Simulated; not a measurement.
# Cs3ScN2: a trial structure relaxed, part 3 of 3

Where does this trial cell of Cs3ScN2 go when cell and atoms are let free?

DFT PBE, scalar-relativistic, plane waves, PAW. Earlier steps stand in the parts before.

### Step 5. Second relaxation, mesh chosen anew

Contents of input.yaml:

```yaml
crystal:
  lattice:
    - [8.2617420335, 3.5e-09, 0.0]
    - [-4.1308710198, 7.1548784787, 0.0]
    - [0.0, 0.0, 3.8487675952]
  atoms:
    - { symbol: Cs, position: [0.5, 0.0, 0.5] }
    - { symbol: Cs, position: [0.5, 0.5, 0.5] }
    - { symbol: Cs, position: [0.0, 0.5, 0.5] }
    - { symbol: Sc, position: [0.0, 0.0, 0.0], spin: -1.24 }
    - { symbol: "N", position: [0.6666666667, 0.3333333333, 0.0], spin: 1.74 }
    - { symbol: "N", position: [0.3333333333, 0.6666666667, 0.0], spin: 1.74 }
basis:
  ecutwfc: 420
kpoints:
  mp_grid: { grid: [6, 6, 10] }
hamiltonian:
  xc: pbe
scf:
  occupations: { method: gaussian, width: 0.1 }
output:
  forces: true
  stress: true
  eigenvalues: true
  populations: true
magnetization:
  spin_polarized: true
relax:
  adjacent_minimum: "off"
  f_tol: 0.01
  max_steps: 80
  cell: { stress_tol: 0.05 }
```

Launch:

```bash
> dft run input.yaml --threads 1 --pin off --max-ram 2048MiB --backend cpu --events-out ev --progress --plain --runs-dir out
```

Output:

```text
Warning: where an SCF of this run starts from atoms to list the orders of its open shells, Sc (site 3, from 0) starts with -1.00 μB on its 3d shell, in the place of the -1.24 μB that the deck gives it: its open shells can hold no more by Hund's first rule. To start from spheres of the given moment, type scf.initial_density.shell_occupations: []
Warning: RAYON_NUM_THREADS=1 ignored (pool sized by the plan → 1); use --threads N
Engine: dft, aarch64-unknown-linux-gnu
Pseudopotentials: kind: paw
Pseudopotential: Cs, paw, valence charge 9, recommended cutoff 420 eV (normal), Cs.paw
Pseudopotential: Sc, paw, valence charge 11, recommended cutoff 420 eV (normal), Sc.paw
Pseudopotential: N, paw, valence charge 5, recommended cutoff 420 eV (normal), N.paw
Functional definition: PBE
  parameter kappa = 0.804
  parameter beta = 0.06672455060314922
  exchange = pbe_x(kappa = kappa, mu = beta*pi^2/3)
  correlation = pbe_c(beta = beta)
Crystal: 6 atoms, lattice volume = 227.507 Å³
Basis set: ecut = 420 eV, 4447 PW (Γ), exchange–correlation on 120×120×54 points (8 copies of the dense FFT grid, shifted against one another)
Bands: 33, of which v1, the nominal top of the filled ones, is band 24 counted from 1 (23 counted from 0)
Symmetry: 24 space group operations
Space group: P6/mmm (ITA 191), of the structure as read, at distance tolerance 6.1e-5 Å
Magnetic group: BNS 191.233 (UNI 1463), of the structure as read, at distance tolerance 6.1e-5 Å
k-points: 42 of 360
Non-local potential: Cs, projectors of the file, l = 0: 3, l = 1: 2, l = 2: 2, l = 3: 2
Non-local potential: Sc, projectors of the file, l = 0: 3, l = 1: 2, l = 2: 3, l = 3: 1
Non-local potential: N, projectors of the file, l = 0: 2, l = 1: 2, l = 2: 1
PAW form: soft (Blöchl's): semilocal exchange-correlation on the pseudo side does not see the compensation charge
PAW one-centre angular grid: Cs, 194 points (default); XC on 64 Gauss nodes
PAW one-centre angular grid: Sc, 590 points (default); XC on 64 Gauss nodes
PAW one-centre angular grid: N, 110 points (default); XC on 64 Gauss nodes
Initial density: superposition of atomic densities (chi_scale 0.1, normalization cell, long waves kept (reshape's long-wave potential 0.05 eV rms))
Starting moments: Σ|m| = 4.72 μB on 3 of 6 sites
Initial wavefunctions: pseudopotential atomic-orbital guess
Functional: x = pbe(κ = 0.804, μ = 0.2195149727645171), c = pbe(β = 0.06672455060314922)
SCF iter   1: F=—  HF=-19909.243497 eV  |F-HF|=—  |Δ(HF+E_count)|=         —  Δρ=2.01e-2 (↑2.01e-2 ↓1.66e-2)  dr2=3.70e0  dr2_m=5.63e-2  M=1.883 μB ∫|m|=4.901 μB  β_m=0.30  ethr=3.10e-3  ⟨swp⟩=7.9  Hψ=13903  notcnv=0
Mixer restart at iter 1: flushing history
preconditioner: auto → Kerker (q_TF=auto, 2.105 Å⁻¹)  [metal: Δε(μ)=0.006 eV  Ē_g=8.063 eV  σ=0.100 eV  W_gap=0.03  n_scr=32 (ndim 8)  ℏωp=14.4 eV  f_vac=0.000  D(μ)=7.30/eV (n_scr^D=68)]
spin=Collinear: Kerker preconditioning applied to the charge; magnetization (m = ρ↑ − ρ↓) channel mixes plain (no charge-response kernel on spin).
SCF iter   2: F=—  HF=-19908.218161 eV  |F-HF|=—  |Δ(HF+E_count)|=    1.03e0  Δρ=8.96e-3 (↑8.83e-3 ↓8.96e-3)  dr2=1.10e0  dr2_m=2.62e-2  M=1.805 μB ∫|m|=4.883 μB  β_m=0.43  ethr=3.10e-3  ⟨swp⟩=2.1  Hψ=4777  notcnv=0  defer=65
SCF iter   3: F=—  HF=-19908.234222 eV  |F-HF|=—  |Δ(HF+E_count)|=   1.61e-2  Δρ=5.11e-3 (↑3.53e-3 ↓5.11e-3)  dr2=6.13e-1  dr2_m=9.36e-3  M=1.757 μB ∫|m|=4.728 μB  β_m=0.72  ethr=2.29e-3  ⟨swp⟩=2.1  Hψ=3979  notcnv=0  defer=92
SCF iter   4: F=—  HF=-19908.554630 eV  |F-HF|=—  |Δ(HF+E_count)|=   3.20e-1  Δρ=4.05e-3 (↑2.53e-3 ↓4.05e-3)  dr2=4.85e-1  dr2_m=5.49e-3  M=1.705 μB ∫|m|=4.685 μB  β_m=0.86  ethr=1.28e-3  ⟨swp⟩=2.0  Hψ=3687  notcnv=0  defer=110
SCF iter   5: F=—  HF=-19908.543986 eV  |F-HF|=—  |Δ(HF+E_count)|=   1.06e-2  Δρ=3.01e-3 (↑1.79e-3 ↓3.01e-3)  dr2=4.00e-2  dr2_m=8.61e-3  M=1.702 μB ∫|m|=5.114 μB  β_m=0.93  ethr=1.01e-3  ⟨swp⟩=3.2  Hψ=4973  notcnv=0  defer=100
SCF iter   6: F=—  HF=-19908.556912 eV  |F-HF|=—  |Δ(HF+E_count)|=         —  Δρ=2.64e-3 (↑4.97e-4 ↓2.64e-3)  dr2=4.99e-2  dr2_m=3.75e-3  M=1.721 μB ∫|m|=5.221 μB  β_m=0.93  ethr=8.32e-5  ⟨swp⟩=2.0  Hψ=3738  notcnv=0  defer=102
Mixer restart at iter 6: flushing history
SCF iter   7: F=—  HF=-19908.548749 eV  |F-HF|=—  |Δ(HF+E_count)|=   8.16e-3  Δρ=1.53e-3 (↑1.34e-3 ↓1.53e-3)  dr2=1.15e-2  dr2_m=1.00e-3  M=1.669 μB ∫|m|=5.187 μB  β_m=0.80  ethr=8.32e-5  ⟨swp⟩=2.0  Hψ=5381  notcnv=0  defer=107
SCF iter   8: F=—  HF=-19908.557633 eV  |F-HF|=—  |Δ(HF+E_count)|=   8.88e-3  Δρ=8.09e-4 (↑2.39e-4 ↓8.09e-4)  dr2=2.66e-3  dr2_m=4.23e-4  M=1.644 μB ∫|m|=5.164 μB  β_m=0.90  ethr=2.40e-5  ⟨swp⟩=2.0  Hψ=5404  notcnv=0  defer=103
SCF iter   9: F=—  HF=-19908.559013 eV  |F-HF|=—  |Δ(HF+E_count)|=   1.38e-3  Δρ=2.88e-4 (↑1.47e-4 ↓2.88e-4)  dr2=8.51e-4  dr2_m=4.04e-5  M=1.639 μB ∫|m|=5.171 μB  β_m=0.95  ethr=5.55e-6  ⟨swp⟩=2.0  Hψ=3214  notcnv=0  defer=103
SCF iter  10: F=—  HF=-19908.559360 eV  |F-HF|=—  |Δ(HF+E_count)|=   3.46e-4  Δρ=1.45e-4 (↑9.09e-5 ↓1.45e-4)  dr2=1.19e-4  dr2_m=1.33e-5  M=1.633 μB ∫|m|=5.190 μB  β_m=0.97  ethr=1.77e-6  ⟨swp⟩=2.0  Hψ=3336  notcnv=0  defer=103
SCF iter  11: F=—  HF=-19908.559573 eV  |F-HF|=—  |Δ(HF+E_count)|=   2.14e-4  Δρ=1.40e-4 (↑3.26e-5 ↓1.40e-4)  dr2=1.08e-4  dr2_m=1.06e-5  M=1.624 μB ∫|m|=5.205 μB  β_m=0.93  ethr=2.48e-7  ⟨swp⟩=2.1  Hψ=4764  notcnv=0  defer=103
SCF iter  12: F=—  HF=-19908.559597 eV  |F-HF|=—  |Δ(HF+E_count)|=   2.42e-5  Δρ=2.89e-5 (↑1.66e-5 ↓2.89e-5)  dr2=1.41e-6  dr2_m=7.93e-7  M=1.619 μB ∫|m|=5.204 μB  β_m=0.97  ethr=2.25e-7  ⟨swp⟩=2.0  Hψ=4589  notcnv=0  defer=103
SCF iter  13: F=—  HF=-19908.559603 eV  |F-HF|=—  |Δ(HF+E_count)|=   5.90e-6  Δρ=1.05e-5 (↑4.88e-6 ↓1.05e-5)  dr2=5.45e-7  dr2_m=6.93e-8  M=1.618 μB ∫|m|=5.205 μB  β_m=0.98  ethr=2.94e-9  ⟨swp⟩=2.8  Hψ=5038  notcnv=0  defer=103
SCF iter  14: F=—  HF=-19908.559604 eV  |F-HF|=—  |Δ(HF+E_count)|=   3.01e-7  Δρ=5.22e-6 (↑2.80e-6 ↓5.22e-6)  dr2=4.11e-8  dr2_m=2.68e-8  M=1.618 μB ∫|m|=5.206 μB  β_m=0.99  ethr=1.14e-9  ⟨swp⟩=2.0  Hψ=4500  notcnv=0  defer=103
SCF iter  15: F=—  HF=-19908.559604 eV  |F-HF|=—  |Δ(HF+E_count)|=   3.06e-7  Δρ=1.47e-6 (↑8.05e-7 ↓1.47e-6)  dr2=9.66e-9  dr2_m=1.57e-9  M=1.618 μB ∫|m|=5.206 μB  β_m=1.00  ethr=8.56e-11  ⟨swp⟩=2.7  Hψ=5006  notcnv=0  defer=103
SCF iter  16: F=-19908.559604 eV  HF=-19908.559604 eV  |F-HF|=1.96e-8  |Δ(HF+E_count)|=   1.75e-8  Δρ=1.54e-6 (↑2.47e-7 ↓1.54e-6)  dr2=2.25e-8  dr2_m=1.12e-9  M=1.618 μB ∫|m|=5.206 μB  ethr=2.01e-11  ⟨swp⟩=7.5  Hψ=10227  notcnv=0
SCF 1 converged in 16 iterations: F = -19908.559604 eV  dr2 = 2.25e-8
relax step   1: F+E_penalty+E_count = -19908.55960400 eV  Δ(F+E_penalty+E_count) = +0.000e0 eV  max|allowed force component| = 3.585e-17 eV/Å  Δτ_max = 0.0000 Å  P = -0.013 GPa  Ω = 227.507 Å³  (16 SCF iters, dr2 threshold 1.00e-7 eV, accepted)
Initial density: handed on by an earlier stage of this run
Starting moments: Σ|m| = 4.72 μB on 3 of 6 sites; this step starts from the density that it was given
Initial wavefunctions: pseudopotential atomic-orbital guess (no wavefunctions were taken with the density)
iter 1 solved again at ethr=7.62e-7 eV; its pass at ethr=3.10e-3 eV (dr2=3.66e-4 eV) is discarded
SCF iter   1: F=—  HF=-19908.559463 eV  |F-HF|=—  |Δ(HF+E_count)|=         —  Δρ=7.02e-7 (↑3.72e-7 ↓7.02e-7)  dr2=1.46e-9  dr2_m=4.12e-10  M=1.618 μB ∫|m|=5.206 μB  β_m=0.65  ethr=7.62e-7  ⟨swp⟩=3.0  Hψ=20098  notcnv=0
eigensolver tolerance schedule: the retry pair's looser diagonalisation over-reported the residual by 250463.03 of it (diagonalisation noise at an unbounded share of the residual, at the tolerance the schedule requests for it); recorded, not acted on — ethr = c·dr2/N_el stays at c = 1.0e-1
preconditioner: auto → Kerker (q_TF=auto, 1.921 Å⁻¹)  [metal: Δε(μ)=0.009 eV  Ē_g=7.536 eV  σ=0.100 eV  W_gap=0.05  n_scr=32 (ndim 8)  ℏωp=14.4 eV  f_vac=0.000  D(μ)=7.56/eV (n_scr^D=68)]
spin=Collinear: Kerker preconditioning applied to the charge; magnetization (m = ρ↑ − ρ↓) channel mixes plain (no charge-response kernel on spin).
SCF iter   2: F=—  HF=-19908.559604 eV  |F-HF|=—  |Δ(HF+E_count)|=   1.41e-4  Δρ=4.77e-7 (↑1.88e-7 ↓4.77e-7)  dr2=1.72e-9  dr2_m=9.26e-11  M=1.618 μB ∫|m|=5.206 μB  β_m=0.48  ethr=3.04e-12  ⟨swp⟩=3.6  Hψ=7042  notcnv=0
SCF iter   3: F=—  HF=-19908.559604 eV  |F-HF|=—  |Δ(HF+E_count)|=  2.55e-10  Δρ=2.88e-7 (↑1.64e-7 ↓2.88e-7)  dr2=9.53e-10  dr2_m=5.42e-11  M=1.618 μB ∫|m|=5.206 μB  β_m=0.74  ethr=3.04e-12  ⟨swp⟩=1.7  Hψ=3076  notcnv=0
SCF iter   4: F=—  HF=-19908.559604 eV  |F-HF|=—  |Δ(HF+E_count)|=  1.64e-10  Δρ=1.42e-7 (↑9.80e-8 ↓1.42e-7)  dr2=9.71e-11  dr2_m=2.12e-11  M=1.618 μB ∫|m|=5.206 μB  β_m=0.81  ethr=1.99e-12  ⟨swp⟩=2.0  Hψ=3127  notcnv=0
SCF iter   5: F=—  HF=-19908.559604 eV  |F-HF|=—  |Δ(HF+E_count)|=  6.18e-11  Δρ=1.78e-7 (↑5.97e-8 ↓1.78e-7)  dr2=1.16e-10  dr2_m=2.65e-11  M=1.618 μB ∫|m|=5.206 μB  β_m=0.90  ethr=1.00e-12  ⟨swp⟩=1.5  Hψ=2861  notcnv=0
SCF iter   6: F=—  HF=-19908.559604 eV  |F-HF|=—  |Δ(HF+E_count)|=  3.27e-11  Δρ=7.84e-8 (↑3.25e-8 ↓7.84e-8)  dr2=3.48e-11  dr2_m=5.03e-12  M=1.618 μB ∫|m|=5.206 μB  β_m=0.95  ethr=1.00e-12  ⟨swp⟩=1.3  Hψ=2804  notcnv=0
SCF iter   7: F=-19908.559604 eV  HF=-19908.559604 eV  |F-HF|=5.82e-11  |Δ(HF+E_count)|=  3.64e-12  Δρ=8.41e-8 (↑1.48e-8 ↓8.41e-8)  dr2=5.76e-11  dr2_m=4.38e-12  M=1.618 μB ∫|m|=5.206 μB  ethr=1.00e-12  ⟨swp⟩=2.9  Hψ=8653  notcnv=0
SCF 2 converged in 7 iterations: F = -19908.559604 eV  dr2 = 5.76e-11
relax step   2: F+E_penalty+E_count = -19908.55960402 eV  Δ(F+E_penalty+E_count) = -1.962e-8 eV  max|allowed force component| = 2.968e-17 eV/Å  Δτ_max = 0.0000 Å  P = -0.013 GPa  Ω = 227.507 Å³  stress off target by 1.43e-2 GPa  SCF on the basis re-selected at this cell (its energy is not comparable with the rows above)  (7 SCF iters)
basis re-selected at this cell: Δ(F+E_penalty+E_count) = -1.962e-8 eV, ΔP = +0.000 GPa vs the last step (what re-selecting the basis moved, of the pressure what is left beyond the Pulay correction that the steps carried, after the strain that the cell walked since its last selection, with what the two solves' SCF thresholds leave and, on support functions, any second-order correction that the steps lacked; it is no measure of the basis error at this ecutwfc). This SCF's stress stands 1.43e-2 GPa from its target on what of the cell is left free (relax.cell.stress_tol is 5.00e-2 GPa) and its largest allowed force component is 2.97e-17 eV/Å (relax.f_tol is 1.00e-2 eV/Å): within both
SCF converged after 7 iterations
Magnetization: 1.6176 μB (24.8088 up, 23.1912 down)
Absolute magnetization: 5.2045 μB (∫|ρ↑−ρ↓|, with the PAW one-centre terms)
Spin contamination: 1.6653 ħ² per cell (⟨S²⟩ above its minimum at these occupations)
Per-site moments (μB) at R_I (Å): [(0.031127055621562837, 1.2641146316223086), (0.031127055621563073, 1.2641146316223093), (0.031127055621562916, 1.2641146316223086), (-1.1747647588043668, 1.5876166330200001), (1.5756562791236772, 1.2641146316223086), (1.5756562791236772, 1.2641146316223086)]
Free energy (F): -19908.559604 eV
Harris-Foulkes:  -19908.559604 eV  (|F-HF|=5.82e-11)
Internal energy: -19908.521786 eV  (E = F + TS)
E sigma→0 (E₀):  -19908.540695 eV
Entropy (-TS):   -0.037818 eV (-6.303 meV/atom)
Fermi energy:    4.902583 eV
--- Per-component energies (eV) ---
  E_band       = -387.064583
  E_kinetic    = 932.634914
  E_local      = -2371.802029  (includes V_loc(G=0)·N_el)
  E_nonlocal   = 271.816174
  E_hartree    = 824.656367
  E_xc         = -741.464261
  E_vxc        = -653.154537  (∫ρ·V_xc dr)
  E_paw        = -16409.277064  (= ΣΔE_a)
  E_vpaw       = -215.871977  (= ΣTr[D̂ρ^β])
  E_aug_tail   = 0.000175  (compensation charges beyond the density's cutoff)
  E_ewald      = -2415.086062
  E_smearing   = -0.037818  (= −TS)
  E_closure    = 0.000000  (closes the sum)
  Σ components = -19908.559604   (vs F -19908.559604, Δ=0.00e0)
--- Forces (eV/Å), atoms counted from 1 ---
  atom   1  Cs    -0.00000000     0.00000000     0.00000000
  atom   2  Cs     0.00000000     0.00000000     0.00000000
  atom   3  Cs     0.00000000     0.00000000     0.00000000
  atom   4  Sc     0.00000000    -0.00000000     0.00000000
  atom   5  N      0.00000000     0.00000000     0.00000000
  atom   6  N      0.00000000    -0.00000000     0.00000000
  max |Σ_I F_I| component: 2.31e-18 eV/Å
--- Stress (GPa, compression-positive) ---
       -0.012227      -0.000000       0.000000
        0.000000      -0.012227       0.000000
        0.000000       0.000000      -0.014272
  P = ⅓ Tr σ = -0.0129 GPa (-0.129 kbar)
--- Band table (eV; the first three rows and the last of 84) ---
  k-point 0 ↑: bands = ["-45.4747", "-24.2252", "-24.2252", "-23.7905", "-16.8847", "-16.7549", "-16.7549", "-8.5068", "-8.0530", "-4.1312", "-4.1312", "-3.5181", "-3.3459", "-3.2827", "-3.2827", "-3.1030", "-2.8901", "-2.8901", "2.8762", "2.8762", "2.8784", "2.9167", "3.4295", "3.7531", "3.7531", "5.4952", "5.6452", "5.6452", "6.6742", "6.6742", "6.9371", "6.9371", "8.1175"]
  k-point 1 ↑: bands = ["-45.4745", "-24.2249", "-24.2249", "-23.7939", "-16.8693", "-16.7417", "-16.7417", "-8.4729", "-8.0754", "-4.1061", "-4.1061", "-3.5029", "-3.4338", "-3.2608", "-3.2608", "-3.1850", "-3.0524", "-3.0524", "2.9412", "2.9836", "2.9836", "3.0326", "3.2897", "3.6617", "3.6617", "5.5670", "5.6748", "5.6748", "6.4387", "6.4387", "7.1408", "7.1408", "8.3881"]
  k-point 2 ↑: bands = ["-45.4740", "-24.2242", "-24.2242", "-23.8029", "-16.8284", "-16.7067", "-16.7067", "-8.3798", "-8.1378", "-4.0391", "-4.0391", "-3.6631", "-3.4625", "-3.4415", "-3.4415", "-3.3791", "-3.2017", "-3.2017", "2.9127", "3.1067", "3.2302", "3.2302", "3.4199", "3.4231", "3.4231", "5.7444", "5.7552", "5.7552", "6.1411", "6.1411", "7.3010", "7.3010", "8.5192"]
  k-point 41 ↓: bands = ["-46.3187", "-25.0090", "-25.0090", "-24.8277", "-16.6430", "-16.6430", "-16.5910", "-6.1906", "-6.1906", "-4.2569", "-3.7847", "-3.7530", "-3.7530", "-3.7511", "-3.7511", "-3.4868", "-3.4868", "-3.1138", "4.1642", "4.4588", "4.5373", "4.5373", "4.6662", "4.6662", "5.0722", "5.0722", "5.3211", "5.3211", "5.3695", "5.6770", "6.9072", "7.3085", "7.3085"]
--- Relaxed structure (1 steps of the walk, 1 accepted, 1 SCFs on fresh bases) ---
  F+E_penalty+E_count = -19908.55960402 eV   max|allowed force component| = 2.968e-17 eV/Å   (the final SCF, on the basis selected at the relaxed cell)
  cell:  # Å, volume = 227.5074 Å³
    - [8.261742033456867, 3.510918511217912e-9, 0.0]
    - [-4.130871019768978, 7.154878478731893, 0.0]
    - [0.0, 0.0, 3.8487675952]
  atoms:
    - { symbol: Cs, position: [0.49999999999999994, -5.169878828456423e-26, 0.49999999999999994] }
    - { symbol: Cs, position: [0.49999999999999994, 0.49999999999999994, 0.49999999999999994] }
    - { symbol: Cs, position: [5.551115123125783e-17, 0.49999999999999994, 0.49999999999999994] }
    - { symbol: Sc, position: [0.0, 0.0, 0.0] }
    - { symbol: N, position: [0.6666666666666666, 0.3333333333333332, 0.0] }
    - { symbol: N, position: [0.33333333333333326, 0.6666666666666666, 0.0] }
--- Löwdin populations: 6 sites ---
  site symbol       q [e]    m [muB]
     0     Cs      8.2741    -0.0574
     1     Cs      8.2741    -0.0574
     2     Cs      8.2741    -0.0574
     3     Sc     10.8028    -1.4930
     4      N      5.9032     1.7179
     5      N      5.9032     1.7179
  spilling = 0.011844 (of n_electrons = 48.000000)
```

Wall time 91 s (1 thread of Arm Neoverse V2, shared host); peak memory 0.82 GiB.

The steps of the relaxation:

| step | energy from step 1 (eV/cell) | largest force component (eV/Å) | pressure (GPa) | volume (Å³) |
| --- | --- | --- | --- | --- |
| 1 | 0.0000 | 0.0000 | -0.01 | 227.51 |
| 2 | 0.0000 | 0.0000 | -0.01 | 227.51 |

Step 1 is the start. Step 2 repeats the geometry before it on a plane-wave basis chosen anew for that cell, so its energy need not be comparable with the rows above.

|  | before | after | change |
| --- | --- | --- | --- |
| a (Å) | 8.262 | 8.262 | 0.0 % |
| b (Å) | 8.262 | 8.262 | 0.0 % |
| c (Å) | 3.849 | 3.849 | 0.0 % |
| volume (Å³/atom) | 37.92 | 37.92 | 0.0 % |
| shortest distance (Å) | 3.065 | 3.065 | 0.0 % |
| space group (0.01 Å) | P6/mmm | P6/mmm | same |

The run keeps the 24 symmetry operations of the start, so it could not have lowered the symmetry.

By site:

```csv
atom,moment in the atom's sphere (μB),Löwdin electrons
Cs1,0.03,8.27
Cs2,0.03,8.27
Cs3,0.03,8.27
Sc4,-1.17,10.80
N5,1.58,5.90
N6,1.58,5.90
```

The Löwdin counts miss 0.57 of the 48 electrons, which the atomic orbitals do not span, so they are no charges.

### Step 6. Summary of results

What follows sums up all 3 parts. Changes of volume or cell count from the first structure of part 1.

| quantity | value |
| --- | --- |
| symmetry at the end (tolerance 0.05 Å) | space group P6/mmm (No. 191) |
| conventional cell | a = 8.262 Å, b = 8.262 Å, c = 3.849 Å, α = 90.00°, β = 90.00°, γ = 120.00° |
| volume | 37.92 Å³/atom |
| energy over the elements (uncorrected; H, N, O, F and Cl as molecules) | +1.26 eV/atom |
| gap on the mesh | none (metal) |
| total moment | 1.62 μB/cell |

What this shows: The space group P6/mmm (No. 191) is kept, and the volume per atom grows by 13.8 % from the first guess. The formation energy is positive, so the separate elements lie lower. No finished test with a distortion of lower symmetry is shown, so the end may be a saddle point. Other magnetic orders were not searched.
